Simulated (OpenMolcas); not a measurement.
# Tc²⁺ among point charges: CASSCF and CASPT2 levels and susceptibility

How does a field of 8 point charges split the states of Tc²⁺, and what χT follows?

The numbers are computed with OpenMolcas 26.06 (state-averaged CASSCF and CASPT2, spin-orbit coupling by RASSI with atomic mean-field integrals), except any that are marked as measured or tabulated.

### Step 1. The system

```
Species                           : Tc²⁺ (technetium, Z = 43, 41 electrons)
Basis                             : ANO-RCC-VTZP [7s6p4d2f1g], 68 functions
Scalar Hamiltonian                : DKH2, point nucleus
Inactive shells                   : 1s 2s 2p 3s 3p 3d 4s 4p
Active space                      : 5 electrons in 5 orbitals (4d)
Some configurations of this space : 4d5
Orbitals                          : optimised for each spin and parity, averaged over all roots
```

The outer shells:

4d5
```
4d [↑ ][↑ ][↑ ][↑ ][↑ ]
```

The ion sits among 8 point charges of -0.8 e arranged as a cube (Oh), 2.25 Å from the ion.

The work runs as a chain of OpenMolcas steps in one folder; each step below is one input file. Labels, J, g values, rates, χT and fits are worked out afterwards by a script from the matrices that RASSI stores. The input lists half of the charges; inversion (Group=XYZ) makes the rest.

### Step 2. Basis and integrals

a.inp reads:

```
&GATEWAY
Coord
1

Tc 0.0 0.0 0.0
Basis=ANO-RCC-VTZP
Group=XYZ
NoMove
AngMom=0.0 0.0 0.0
AMFI
XField
4 Angstrom 0
1.299038 1.299038 1.299038 -0.800000
1.299038 1.299038 -1.299038 -0.800000
1.299038 -1.299038 1.299038 -0.800000
1.299038 -1.299038 -1.299038 -0.800000
&SEWARD
```

Run with:

```
$ OMP_NUM_THREADS=1 MOLCAS_MEM=1689 MOLCAS_PROJECT=a pymolcas a.inp > a.log
```

What it wrote:

```text
Basis set label: TC.ANO-RCC...7S6P4D2F1G.

      Electronic valence basis set:
      ------------------
      Associated Effective Charge  43.000000 au
      Associated Actual Charge     43.000000 au
      Nuclear Model: Point charge

      Shell  nPrim  nBasis  Cartesian Spherical Contaminant
         s      21       7        X
         p      18       6        X
         d      13       4                 X
         f       6       2                 X
         g       4       1                 X
                  Relativistic Douglas-Kroll-Hess integrals:
                    - DKH order of Hamiltonian: 2
                    - DKH order of Properties : 0
                  Atomic mean-field integrals
```

### Step 3. CASSCF: sextets of even parity, 1 root

a.inp reads:

```
&RASSCF
FileOrb=start.orb
Symmetry=1
Spin=6
nActEl=5 0 0
Inactive=9 9
Ras2=5 0
CIRoot=1 1 1
SDav=1
CIMx=300
Iter=120 100
PrWF=0.3
OrbListing=Nothing
MaxOrb=0
>>> COPY $Project.JobIph JOB001
```

start.orb holds the contracted functions of the basis, ordered by shell, or the orbitals of the step before.

What it wrote (excerpt; [...] marks lines left out):

```text
[...]
      Number of active orbitals                  5
[...]
      Spin quantum number                      2.5
[...]
      Active orbitals                            5   0
[...]
      Number of CSFs                             1
      Number of root(s) required                 1
[...]
      Convergence after  8 iterations
[...]
      Natural orbitals and occupation numbers for root  1
      sym 1:   1.000000   1.000000   1.000000   1.000000   1.000000
::    RASSCF root number  1 Total energy:  -4284.77258327
```

### Step 4. Reference wave functions, quartets of even parity, 24 roots

a.inp reads:

```
&RASSCF
FileOrb=start.orb
Symmetry=1
Spin=4
nActEl=5 0 0
Inactive=9 9
Ras2=5 0
CIRoot=24 24 1
SDav=24
CIMx=300
Iter=120 100
PrWF=0.3
OrbListing=Nothing
MaxOrb=0
>>> COPY $Project.JobIph JOB002
```

Run with:

```
$ OMP_NUM_THREADS=1 MOLCAS_MEM=1689 MOLCAS_PROJECT=a pymolcas a.inp > a.log
```

What it wrote (excerpt; [...] marks lines left out):

```text
[...]
      Number of active orbitals                  5
[...]
      Spin quantum number                      1.5
[...]
      Active orbitals                            5   0
[...]
      Number of CSFs                            24
      Number of root(s) required                24
[...]
      Convergence after  7 iterations
[...]
      Natural orbitals and occupation numbers for root  1
      sym 1:   1.034366   0.975844   1.772324   0.229240   0.988227
      Natural orbitals and occupation numbers for root  2
      sym 1:   0.381249   0.820441   1.181228   0.986555   1.630527
      Natural orbitals and occupation numbers for root  3
      sym 1:   0.376633   0.827861   1.636830   0.983822   1.174853
::    RASSCF root number  1 Total energy:  -4284.66962977
::    RASSCF root number  2 Total energy:  -4284.66962977
::    RASSCF root number  3 Total energy:  -4284.66962977
[...]
::    RASSCF root number 21 Total energy:  -4284.58603416
::    RASSCF root number 22 Total energy:  -4284.58451762
::    RASSCF root number 23 Total energy:  -4284.58451762
::    RASSCF root number 24 Total energy:  -4284.58451762
```

### Step 5. Reference wave functions, doublets of even parity, 75 roots

a.inp reads:

```
&RASSCF
FileOrb=start.orb
Symmetry=1
Spin=2
nActEl=5 0 0
Inactive=9 9
Ras2=5 0
CIRoot=75 75 1
SDav=75
CIMx=300
Iter=120 100
PrWF=0.3
OrbListing=Nothing
MaxOrb=0
>>> COPY $Project.JobIph JOB003
```

Run with:

```
$ OMP_NUM_THREADS=1 MOLCAS_MEM=1689 MOLCAS_PROJECT=a pymolcas a.inp > a.log
```

What it wrote (excerpt; [...] marks lines left out):

```text
[...]
      Number of active orbitals                  5
[...]
      Spin quantum number                      0.5
[...]
      Active orbitals                            5   0
[...]
      Number of CSFs                            75
      Number of root(s) required                75
[...]
      Convergence after  7 iterations
[...]
      Natural orbitals and occupation numbers for root  1
      sym 1:   0.340870   1.634782   1.758415   0.919424   0.346509
      Natural orbitals and occupation numbers for root  2
      sym 1:   1.634633   1.758443   0.340938   0.919218   0.346768
      Natural orbitals and occupation numbers for root  3
      sym 1:   0.355862   1.761549   1.622436   0.355514   0.904639
::    RASSCF root number  1 Total energy:  -4284.62526697
::    RASSCF root number  2 Total energy:  -4284.62526697
::    RASSCF root number  3 Total energy:  -4284.62526697
[...]
::    RASSCF root number 27 Total energy:  -4284.57972176
::    RASSCF root number 28 Total energy:  -4284.57972176
::    RASSCF root number 29 Total energy:  -4284.57864994
::    RASSCF root number 30 Total energy:  -4284.57864994
```

### Step 6. RASSI: spin-orbit coupling between the states

a.inp reads:

```
&RASSI
NrOfJobIphs=3 1 24 75
1
1 2 3 4 5 6 7 8 9 10 11 12 13 14 15 16 17 18 19 20 21 22 23 24
1 2 3 4 5 6 7 8 9 10 11 12 13 14 15 16 17 18 19 20 21 22 23 24 25 26 27
28 29 30 31 32 33 34 35 36 37 38 39 40 41 42 43 44 45 46 47 48 49 50 51
52 53 54 55 56 57 58 59 60 61 62 63 64 65 66 67 68 69 70 71 72 73 74 75
IphNames
JOB001
JOB002
JOB003
EJob
SpinOrbit
DIPRint=1.0
SOCoupling=1000.0
Subsets=2
Property=9
'ANGMOM' 1 'ANGMOM' 2 'ANGMOM' 3 'MLTPL  1' 1 'MLTPL  1' 2 'MLTPL  1' 3
'AMFI' 1 'AMFI' 2 'AMFI' 3
SOProperty=3
'ANGMOM' 1 'ANGMOM' 2 'ANGMOM' 3
```

What it wrote:

```text
SPIN-FREE ENERGIES:
  (Shifted by EMIN (a.u.) =      -4284.7725832694)

 SF State       Relative EMIN(au)   Rel lowest level(eV)    D:o, cm**(-1)      L_eff

     1             0.0000000000        0.0000000000              0.0000         0.0
     2             0.1029535038        2.8015075565          22595.6823         3.5
     3             0.1029535038        2.8015075565          22595.6823         3.5
     4             0.1029535038        2.8015075565          22595.6823         3.5
     5             0.1101782575        2.9981031202          24181.3324         4.0
     6             0.1101782575        2.9981031202          24181.3324         4.0
     7             0.1101782575        2.9981031202          24181.3324         4.0
     8             0.1104369267        3.0051418692          24238.1038         4.0
     9             0.1107502318        3.0136673337          24306.8663         4.0
    10             0.1107502318        3.0136673337          24306.8663         4.0
    11             0.1349581503        3.6723983560          29619.8903         2.1
    12             0.1349581503        3.6723983560          29619.8903         2.1
    13             0.1349581503        3.6723983560          29619.8903         2.1
    14             0.1360362226        3.7017341973          29856.4998         2.0
    15             0.1360362226        3.7017341973          29856.4998         2.0
    16             0.1365910771        3.7168325571          29978.2763         2.0
    17             0.1365910771        3.7168325571          29978.2763         2.0
    18             0.1365910771        3.7168325571          29978.2763         2.0
    26             0.1473162996        4.0086807277          32332.1905         5.4
    27             0.1473162996        4.0086807277          32332.1905         5.4
    28             0.1473162996        4.0086807277          32332.1905         5.4
    29             0.1529274506        4.1613679247          33563.6958         5.8
    30             0.1529274506        4.1613679247          33563.6958         5.8
    31             0.1529274506        4.1613679247          33563.6958         5.8
    32             0.1533723984        4.1734755711          33661.3506         5.6
    33             0.1558984461        4.2422128324          34215.7540         5.7
    34             0.1558984461        4.2422128324          34215.7540         5.7
    35             0.1558984461        4.2422128324          34215.7540         5.7
    36             0.1578380298        4.2949915928          34641.4434         5.9
    37             0.1578380298        4.2949915928          34641.4434         5.9
    38             0.1580618976        4.3010833470          34690.5767         6.0
    39             0.1707100741        4.6452577617          37466.5306         3.6
    40             0.1707100741        4.6452577617          37466.5306         3.6
    41             0.1707100741        4.6452577617          37466.5306         3.6
    42             0.1766458955        4.8067796899          38769.2928         2.8
    43             0.1766458955        4.8067796899          38769.2928         2.8
    19             0.1814211836        4.9367219004          39817.3474         3.0
    44             0.1815415737        4.9399978810          39843.7700         3.4
    45             0.1815415737        4.9399978810          39843.7700         3.4
    46             0.1815415737        4.9399978810          39843.7700         3.4
Eigenvalues of complex Hamiltonian:
   -----------------------------------
  (Shifted by EMIN (a.u.) =      -4284.7725832694)

 SO State       Relative EMIN(au)   Rel lowest level(eV)    D:o, cm**(-1)     J-value

     1            -0.0006079617        0.0000000000              0.0000         2.0
     2            -0.0006079617        0.0000000000              0.0000         2.3
     3            -0.0006079617        0.0000000000              0.0000         1.8
     4            -0.0006079617        0.0000000000              0.0000         1.8
     5            -0.0006079242        0.0000010189              0.0082         2.0
     6            -0.0006079242        0.0000010189              0.0082         2.0
     7             0.1017481602        2.7852519667          22464.5721         2.9
     8             0.1017481602        2.7852519667          22464.5721         3.0
     9             0.1017481602        2.7852519667          22464.5721         2.7
    10             0.1017481602        2.7852519667          22464.5721         3.1
    11             0.1019375816        2.7904063851          22506.1453         2.9
    12             0.1019375816        2.7904063851          22506.1453         2.9
    13             0.1022113657        2.7978564306          22566.2340         3.3
    14             0.1022113657        2.7978564306          22566.2340         3.3
    15             0.1023940624        2.8028278607          22606.3313         3.3
    16             0.1023940624        2.8028278607          22606.3313         3.3
    17             0.1023940624        2.8028278607          22606.3313         3.0
    18             0.1023940624        2.8028278607          22606.3313         3.1
    19             0.1089918614        2.9823631182          24054.3808         3.6
    20             0.1089918614        2.9823631182          24054.3808         3.6
    21             0.1091015645        2.9853482911          24078.4578         3.9
    22             0.1091015645        2.9853482911          24078.4578         3.4
    23             0.1091015645        2.9853482911          24078.4578         3.9
    24             0.1091015645        2.9853482911          24078.4578         3.5
    25             0.1094643937        2.9952213784          24158.0896         3.4
    26             0.1094643937        2.9952213784          24158.0896         3.5
    27             0.1094643937        2.9952213784          24158.0896         3.5
    28             0.1094643937        2.9952213784          24158.0896         3.4
    29             0.1096488228        3.0002399492          24198.5671         2.8
    30             0.1096488228        3.0002399492          24198.5671         2.8
    31             0.1098066138        3.0045336612          24233.1983         3.4
    32             0.1098066138        3.0045336612          24233.1983         3.6
    33             0.1098066138        3.0045336612          24233.1983         3.6
    34             0.1098066138        3.0045336612          24233.1983         3.4
    35             0.1103189939        3.0184762328          24345.6527         4.0
    36             0.1103189939        3.0184762328          24345.6527         4.0
    37             0.1103923804        3.0204731810          24361.7592         3.2
    38             0.1103923804        3.0204731810          24361.7592         3.2
    39             0.1105247400        3.0240748709          24390.8087         3.6
    40             0.1105247400        3.0240748709          24390.8087         3.8
    41             0.1105247400        3.0240748709          24390.8087         3.9
Weights of the five most important spin-orbit-free states for each spin-orbit state.

 SO State  Total energy (au)           Spin-free states, spin, and weights
 -------------------------------------------------------------------------------------------------------
    1        -0.000608       1 2.5  0.9952   18 1.5  0.0011   17 1.5  0.0011   16 1.5  0.0010    3 1.5  0.0006
    2        -0.000608       1 2.5  0.9952   16 1.5  0.0016   17 1.5  0.0008   18 1.5  0.0008    3 1.5  0.0006
    3        -0.000608       1 2.5  0.9952   18 1.5  0.0014   17 1.5  0.0009   16 1.5  0.0009    4 1.5  0.0006
    4        -0.000608       1 2.5  0.9952   17 1.5  0.0015   18 1.5  0.0010   16 1.5  0.0008    2 1.5  0.0007
    5        -0.000608       1 2.5  0.9952   16 1.5  0.0011   18 1.5  0.0011   17 1.5  0.0011    2 1.5  0.0005
    6        -0.000608       1 2.5  0.9952   18 1.5  0.0011   16 1.5  0.0011   17 1.5  0.0011    2 1.5  0.0005
    7         0.101748       4 1.5  0.5132    3 1.5  0.3911    2 1.5  0.0665    7 1.5  0.0024   45 0.5  0.0024
    8         0.101748       4 1.5  0.5334    3 1.5  0.2611    2 1.5  0.1762   14 1.5  0.0023   15 1.5  0.0023
    9         0.101748       2 1.5  0.5109    3 1.5  0.3270    4 1.5  0.1329   44 0.5  0.0025   15 1.5  0.0023
   10         0.101748       2 1.5  0.5408    3 1.5  0.3151    4 1.5  0.1149   14 1.5  0.0023   15 1.5  0.0023
   11         0.101938       4 1.5  0.3306    3 1.5  0.3306    2 1.5  0.3306   15 1.5  0.0007   14 1.5  0.0007
   12         0.101938       3 1.5  0.3306    2 1.5  0.3306    4 1.5  0.3306   15 1.5  0.0007   14 1.5  0.0007
```

Time for these steps: 19 s (1 thread of Intel Xeon 6975P-C (Granite Rapids), shared host).

States without spin-orbit coupling:

| state | degeneracy | E (cm-1) | free-ion L (%) |
| --- | --- | --- | --- |
| 6A1 | 1 | 0 | S (100) |
| 4T1 | 3 | 22596 | G (78) |
| 4T2 | 3 | 24181 | G (97) |
| 4A1 | 1 | 24238 | G (100) |
| 4E | 2 | 24307 | G (100) |
| 4T2 | 3 | 29620 | D (94) |
| 4E | 2 | 29856 | D (100) |
| 4T1 | 3 | 29978 | P (78) |
| 2T2 | 3 | 32332 | I (69) |
| 2T1 | 3 | 33564 | I (87) |
| 2A2 | 1 | 33661 | I (84) |
| 2T2 | 3 | 34216 | I (88) |
| 2E | 2 | 34641 | I (96) |
| 2A1 | 1 | 34691 | I (100) |
| 2T2 | 3 | 37467 | D (52) |
| 2E | 2 | 38769 | D (80) |
| 4A2 | 1 | 39817 | F (100) |
| 2T1 | 3 | 39844 | F (75) |
| 4T1 | 3 | 40943 | F (99) |
| 2T2 | 3 | 41055 | F (33) |
| 4T2 | 3 | 41276 | F (94) |
| 2A2 | 1 | 41514 | F (84) |
| 2T1 | 3 | 42328 | H (78) |
| 2E | 2 | 42563 | G (59) |

With spin-orbit coupling:

```json
{"E (cm-1)": "0.0", "Degeneracy": "6", "Label": "", "2S+1": "6", "g": ""}
{"E (cm-1)": "22465", "Degeneracy": "4", "Label": "Γ8", "2S+1": "4", "g": ""}
{"E (cm-1)": "22506", "Degeneracy": "2", "Label": "Γ6", "2S+1": "4", "g": "2.78 2.78 2.78"}
{"E (cm-1)": "22566", "Degeneracy": "2", "Label": "Γ7", "2S+1": "4", "g": "2.47 2.47 2.47"}
{"E (cm-1)": "22606", "Degeneracy": "4", "Label": "Γ8", "2S+1": "4", "g": ""}
{"E (cm-1)": "24054", "Degeneracy": "2", "Label": "Γ6", "2S+1": "4", "g": "2.11 2.11 2.11"}
{"E (cm-1)": "24078", "Degeneracy": "4", "Label": "Γ8", "2S+1": "4", "g": ""}
{"E (cm-1)": "24158", "Degeneracy": "4", "Label": "Γ8", "2S+1": "4", "g": ""}
{"E (cm-1)": "24199", "Degeneracy": "2", "Label": "Γ7", "2S+1": "4", "g": "1.79 1.79 1.79"}
{"E (cm-1)": "24233", "Degeneracy": "4", "Label": "Γ8", "2S+1": "4", "g": ""}
{"E (cm-1)": "24346", "Degeneracy": "2", "Label": "Γ6", "2S+1": "4", "g": "3.33 3.33 3.33"}
{"E (cm-1)": "24362", "Degeneracy": "2", "Label": "Γ7", "2S+1": "4", "g": "1.56 1.56 1.56"}
{"E (cm-1)": "24391", "Degeneracy": "4", "Label": "Γ8", "2S+1": "4", "g": ""}
{"E (cm-1)": "28602", "Degeneracy": "2", "Label": "Γ7", "2S+1": "4", "g": "1.36 1.36 1.36"}
{"E (cm-1)": "28651", "Degeneracy": "4", "Label": "Γ8", "2S+1": "4", "g": ""}
{"E (cm-1)": "28886", "Degeneracy": "4", "Label": "Γ8", "2S+1": "4", "g": ""}
{"E (cm-1)": "29262", "Degeneracy": "2", "Label": "Γ7", "2S+1": "4", "g": "3.23 3.23 3.23"}
{"E (cm-1)": "29363", "Degeneracy": "2", "Label": "Γ6", "2S+1": "4", "g": "1.09 1.09 1.09"}
{"E (cm-1)": "29714", "Degeneracy": "4", "Label": "Γ8", "2S+1": "4", "g": ""}
{"E (cm-1)": "29965", "Degeneracy": "2", "Label": "Γ6", "2S+1": "4", "g": "3.21 3.21 3.21"}
{"E (cm-1)": "30498", "Degeneracy": "2", "Label": "Γ6", "2S+1": "4", "g": "1.45 1.45 1.45"}
{"E (cm-1)": "30838", "Degeneracy": "4", "Label": "Γ8", "2S+1": "4", "g": ""}
{"E (cm-1)": "30942", "Degeneracy": "2", "Label": "Γ7", "2S+1": "4", "g": "2.50 2.50 2.50"}
{"E (cm-1)": "30984", "Degeneracy": "4", "Label": "Γ8", "2S+1": "4", "g": ""}
```

The table of states holds 24 of 43 computed; the rest, higher up, is left out. Principal g values are given for doublets only; a zero marks a field direction without first-order Zeeman splitting.

Powder χT (cm³ K/mol): 4.38 at 2 K, 4.38 at 5 K, 4.38 at 10 K, 4.38 at 20 K, 4.38 at 50 K, 4.38 at 100 K, 4.38 at 150 K, 4.38 at 200 K, 4.38 at 250 K, 4.38 at 300 K.

A ligand-field fit to the states below 45000 cm-1 gives 10Dq = -3298 cm-1, B = 810 cm-1 and C = 3215 cm-1 (C/B = 3.97), with a deviation of 134 cm-1.

Orbitals of the lowest block (energies include the constant potential of the surroundings):

| shell | space | energy (hartree) | mean occupation | ⟨r²⟩ (bohr²) |
| --- | --- | --- | --- | --- |
| 1s | inactive | -776.4222 | 2.000 | 0.00155 |
| 2s | inactive | -112.8555 | 2.000 | 0.0262 |
| 2p | inactive | -100.7235 | 6.000 | 0.0207 |
| 3s | inactive | -20.1324 | 2.000 | 0.195 |
| 3p | inactive | -16.0310 | 6.000 | 0.199 |
| 3d | inactive | -9.3764 | 10.000 | 0.189 |
| 4s | inactive | -2.3813 | 2.000 | 1.29 |
| 4p | inactive | -1.1538 | 6.000 | 1.59 |
| 4d | RAS2 |  | 5.000 | 3.02 |

(Part 1 of 2 ends here.)
